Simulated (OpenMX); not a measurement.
Crystal: ZrB.

```xyz
2
Lattice="0.0000 2.3250 2.3250 2.3250 0.0000 2.3250 2.3250 2.3250 0.0000" Properties=species:S:1:pos:R:3 pbc="T T T"
Zr    0.0000    0.0000    0.0000
B     2.3250    2.3250    2.3250
```

Base run:

- Program: OpenMX 3.8.5
- Functional: PBE
- Potentials or basis: OpenMX 2013 PBE set, Zr7.0-s3p2d2, B7.0-s2p2d1, grid cutoff 400 Ry
- k mesh: 7 × 7 × 7
- Occupations: fermi-dirac, width 0.05 eV
- Spin: no spin polarisation

Its results: pressure 35.0 GPa.

The run is repeated on the same cell with these changes: functional from PBE to LDA; potentials or basis from OpenMX 2013 PBE set, Zr7.0-s3p2d2, B7.0-s2p2d1, grid cutoff 400 Ry to OpenMX 2013 LDA set, Zr7.0-s3p2d2, B7.0-s2p2d1, grid cutoff 400 Ry. What comes out?

Pressure 25.6 GPa.

Caveats: the basis of atomic orbitals isn't converged, which shifts pressures, moduli and gaps; the pressure on the cell as given is tens of GPa (some runs).

Wall time of the runs with 2 atoms in the input: PBE band structure, 3.6 min; LDA band structure, 3.7 min. They ran on one thread of Intel Xeon 6975P-C (Granite Rapids). Launch command: `openmx ZrB.dat -nt 1 > ZrB.std`. This isn't a like-for-like benchmark. The hosts were shared, so the times are rough.
